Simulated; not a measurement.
# F₂H₂O₂Sn: reading failed and doubtful runs

Aim: try 4 inputs for F₂H₂O₂Sn as typed, read how each ends, and find what has to change.

Computed with an electronic-structure code, Gaussian basis. Level: the settings change from run to run.

### Step 1. The molecule

The geometry comes from an earlier relaxation with PBE0-D4 in a triple-zeta def2 set; it is a stationary point, not always the lowest conformer. Sn takes a core potential in def2 sets; no spin-orbit term is included.

SMILES `[OH][Sn]([OH])([F])[F]`, 7 atoms, charge 0, spin multiplicity 1.

Atoms are counted from 1 here; the program's logs count them from 0.

Bond lengths: O1–Sn2 1.922 Å, O1–H6 0.962 Å, Sn2–O3 1.922 Å, Sn2–F4 1.899 Å, Sn2–F5 1.899 Å, O3–H7 0.962 Å. Angles: Sn2–O1–H6 112.3°, O1–Sn2–O3 111.7°, O1–Sn2–F4 112.4°, O1–Sn2–F5 107.5°, O3–Sn2–F4 107.5°, O3–Sn2–F5 112.4°, F4–Sn2–F5 105.3°, Sn2–O3–H7 112.3°.

### Step 2. Attempt 1

Input file in.yaml:

```yaml
crystal:
  periodic: [false, false, false]
  atoms:
    - {symbol: O, position_ang: [-1.649524, 0.746424, 1.364069]}
    - {symbol: Sn, position_ang: [-0.039215, -0.075284, -0.217883]}
    - {symbol: O, position_ang: [2.172206, -0.140233, 0.718214]}
    - {symbol: F, position_ang: [-0.554473, -2.263573, -0.979452]}
    - {symbol: F, position_ang: [-0.165718, 1.305112, -2.144697]}
    - {symbol: H, position_ang: [-2.480181, 1.446673, 0.847717]}
    - {symbol: H, position_ang: [2.793406, -1.104119, 0.354907]}
basis:
  gaussian: {orbitals: def2-SVPD, fitting: {mean_field: cc-pVTZ-jkfit}}
hamiltonian: {xc: {name: PBEsol}}
scf: {lower_state_search: full}
```

Command:

```
$ dft run in.yaml --threads 4 --pin off --events-out ev --progress --plain --max-ram 10444MiB
```

Output:

```text
Functional definition: PBEsol
  name "PBEsol"
  cite "Perdew et al., Phys. Rev. Lett. 100, 136406 (2008) doi:10.1103/PhysRevLett.100.136406"
  cite "Perdew, Burke & Ernzerhof, Phys. Rev. Lett. 77, 3865 (1996) doi:10.1103/PhysRevLett.77.3865"
  parent pbesol
  exchange = pbesol_x
  correlation = pbesol_c
Error: <dir> the basis set cc-pVTZ-JKFIT has no functions for Sn
```

Wall time 0.05 s (4 threads of Intel Xeon 6975P-C, shared host).

**Diagnosis.** Refused before any calculation. The fitting set named has no entry for an element of this molecule. Cure: leave the fitting key out, or name a set that covers all elements and suits the basis. Its coordinates are also moved off the relaxed structure.

### Step 3. Attempt 2

Input file in.yaml:

```yaml
crystal:
  periodic: [false, false, false]
  atoms:
    - {symbol: O, position_ang: [-1.319620, 0.597139, 1.091255]}
    - {symbol: Sn, position_ang: [-0.031372, -0.060227, -0.174306]}
    - {symbol: O, position_ang: [1.737765, -0.112187, 0.574571]}
    - {symbol: F, position_ang: [-0.443579, -1.810858, -0.783562]}
    - {symbol: F, position_ang: [-0.132575, 1.044089, -1.715758]}
    - {symbol: H, position_ang: [-1.984144, 1.157338, 0.678174]}
    - {symbol: H, position_ang: [2.234725, -0.883295, 0.283926]}
basis:
  gaussian: {orbitals: def2-TZVPP, final_grid: {core_spheres: 1, valence_spheres: 1, degree: 1}}
hamiltonian: {xc: {name: r2SCAN}}
output: {forces: true}
```

Same command.

Output, cut to the lines that bear on the results:

```text
Functional definition: r2SCAN
  name "r2SCAN"
  cite "Furness, Kaplan, Ning, Perdew & Sun, J. Phys. Chem. Lett. 11, 8208 (2020) doi:10.1021/acs.jpclett.0c02405"
  cite "Furness, Kaplan, Ning, Perdew & Sun, J. Phys. Chem. Lett. 11, 9248 (2020) doi:10.1021/acs.jpclett.0c03077"
  parent r2scan
[...]
1120 factors; their error is unknown
[...]
a density is far from that of the atoms, so the factors are made again for it
1957 factors; integrals over basis functions are off by at most 5.6e-5 eV
[...]
mean field -15860.17604311 eV, -582.8507191710 hartree, gradient 4.4e-5 eV, S^2 0.000000; 0 other end points of the search recorded, 0 dependent functions left out
[...]
reference -15860.17604475 eV, -582.8507192312 hartree; 29, 29 occupied and 173, 173 virtual orbitals, 1957 factors
Total energy: -15860.17604475 eV, -582.8507192312 hartree
Atom 0 at    -1.319620     0.597139     1.091255 Å, force    -2.894733    18.606751   113.063584 eV/Å
Atom 1 at    -0.031372    -0.060227    -0.174306 Å, force   -13.837002   -23.790002   -84.387655 eV/Å
Atom 2 at     1.737765    -0.112187     0.574571 Å, force    50.656545    39.615972    96.076053 eV/Å
Atom 3 at    -0.443579    -1.810858    -0.783562 Å, force   -21.196555    14.254326   -28.268244 eV/Å
Atom 4 at    -0.132575     1.044089    -1.715758 Å, force     4.123590   -27.624040   -27.616214 eV/Å
Atom 5 at    -1.984144     1.157338     0.678174 Å, force    89.394518   -56.439925   -44.003961 eV/Å
Atom 6 at     2.234725    -0.883295     0.283926 Å, force  -106.246363    35.376918   -24.863562 eV/Å
Dipole moment:    -0.003305     0.048848    -0.104440 e Å
```

Run time: 24 s. Hardware: 4 threads of Intel Xeon 6975P-C, shared host; peak memory 0.5 GiB.

Diagnosis: It ended without an error, which proves nothing about the input. The integration grid is far too coarse. Its energy carries the error of the grid. Fix: drop final_grid and take the default grid.

### Step 4. Attempt 3

Input file in.yaml:

```yaml
crystal:
  periodic: [false, false, false]
  atoms:
    - {symbol: O, position_ang: [-2.424300, 1.248790, 2.151216]}
    - {symbol: Sn, position_ang: [-0.068408, -0.152248, -0.391430]}
    - {symbol: O, position_ang: [3.330251, -0.193059, 1.071878]}
    - {symbol: F, position_ang: [-0.933916, -3.475575, -1.441504]}
    - {symbol: F, position_ang: [-0.184966, 1.971000, -3.245525]}
    - {symbol: H, position_ang: [-3.786397, 2.180666, 1.264127]}
    - {symbol: H, position_ang: [4.195053, -1.627953, 0.616733]}
basis:
  gaussian: {orbitals: def2-TZVPD}
hamiltonian: {xc: {name: HSE06}, dispersion: d3bjatm}
scf: {lower_state_search: full}
output: {forces: true}
```

Launched as before.

Output, cut to the lines that bear on the results:

```text
Functional definition: HSE06
  name "HSE06"
  cite "Heyd, Scuseria & Ernzerhof, J. Chem. Phys. 118, 8207 (2003) doi:10.1063/1.1564060"
  cite "Krukau, Vydrov, Izmaylov & Scuseria, J. Chem. Phys. 125, 224106 (2006) doi:10.1063/1.2404663"
  cite "Heyd & Scuseria, J. Chem. Phys. 120, 7274 (2004) doi:10.1063/1.1668634"
  cite "Ernzerhof & Perdew, J. Chem. Phys. 109, 3313 (1998) doi:10.1063/1.476928"
  cite "Perdew, Burke & Ernzerhof, Phys. Rev. Lett. 77, 3865 (1996) doi:10.1103/PhysRevLett.77.3865"
  parent pbe
[...]
  # The whole range is PBE's own exchange, as in plane waves. The composition of these papers is wPBEh.
[...]
1352 factors; their error is unknown
117 factors; integrals over basis functions are off by at most 5.0e-5 eV
[...]
mean field -15364.71556785 eV, -564.6428825404 hartree, gradient 2.3e-6 eV, S^2 0.000000; 10 other end points of the search recorded, 0 dependent functions left out
[...]
reference -15364.71565982 eV, -564.6428859199 hartree; 29, 29 occupied and 205, 205 virtual orbitals, 1352 factors
Total energy: -15364.78612722 eV, -564.6454755491 hartree
Atom 0 at    -2.424300     1.248790     2.151216 Å, force    -2.569417     1.803374    -2.572240 eV/Å
Atom 1 at    -0.068408    -0.152248    -0.391430 Å, force    -0.070914    -0.083379    -0.551904 eV/Å
Atom 2 at     3.330251    -0.193059     1.071878 Å, force     1.630559    -4.001707    -1.599416 eV/Å
Atom 3 at    -0.933916    -3.475575    -1.441504 Å, force     0.315767     1.161193     0.396712 eV/Å
Atom 4 at    -0.184966     1.971000    -3.245525 Å, force     0.037321    -0.768311     1.077957 eV/Å
Atom 5 at    -3.786397     2.180666     1.264127 Å, force     3.121008    -2.129014     1.993273 eV/Å
Atom 6 at     4.195053    -1.627953     0.616733 Å, force    -2.464325     4.017844     1.255618 eV/Å
Dipole moment:     0.198033     0.253016     0.975528 e Å
```

It took 36 s on 4 threads of Intel Xeon 6975P-C, shared host; peak memory 0.92 GiB.

Diagnosis: The run converged, but a converged run isn't a right one. The coordinates are in bohr but typed as ångström. The shortest distance is 1.74 Å (O3–H7), against 0.96 Å in the relaxed molecule. Its energy is no property of the relaxed molecule. Cure: take the coordinates from the file in ångström.

### Step 5. Attempt 4

Input file in.yaml:

```yaml
crystal:
  periodic: [false, false, false]
  atoms:
    - {symbol: O, position_ang: [-1.319620, 0.597139, 1.091255]}
    - {symbol: Sn, position_ang: [-0.031372, -0.060227, -0.174306]}
    - {symbol: O, position_ang: [1.737765, -0.112187, 0.574571]}
    - {symbol: F, position_ang: [-0.443579, -1.810858, -0.783562]}
    - {symbol: F, position_ang: [-0.132575, 1.044089, -1.715758]}
    - {symbol: H, position_ang: [-1.984144, 1.157338, 0.678174]}
    - {symbol: H, position_ang: [2.234725, -0.883295, 0.283926]}
basis:
  gaussian: {orbitals: def2-mTZVPP}
magnetization: {spin_polarized: true, initial_magnetization: 3}
hamiltonian: {xc: {name: B97}}
scf: {lower_state_search: off}
```

The command is unchanged.

Output:

```text
Error: a molecule whose nuclei and cores have a total charge of 58 cannot have a net charge of 0 together with 3 unpaired electrons
```

Run time: 0.05 s. Hardware: 4 threads of Intel Xeon 6975P-C, shared host.

**Diagnosis.** Refused before any calculation. The number of unpaired electrons doesn't fit the electron count. Fix: make charge and initial_magnetization agree: an even electron count takes an even number of unpaired electrons.

### Step 6. How the tries ended

| attempt | level | ended | cause | time |
| --- | --- | --- | --- | --- |
| 1 | PBEsol/def2-SVPD | refused | the fitting set named has no entry for an element of this molecule | 0.05 s |
| 2 | r2SCAN/def2-TZVPP | converged | the integration grid is far too coarse | 24 s |
| 3 | HSE06/def2-TZVPD | converged | the coordinates are in bohr but typed as ångström | 36 s |
| 4 | B97/def2-mTZVPP | refused | the number of unpaired electrons doesn't fit the electron count | 0.05 s |

2 refused, 2 converged. A refusal costs next to no computing time. The dangerous case is the input that converges on a wrong geometry, charge, spin, basis or grid: often only a look at the input shows it.
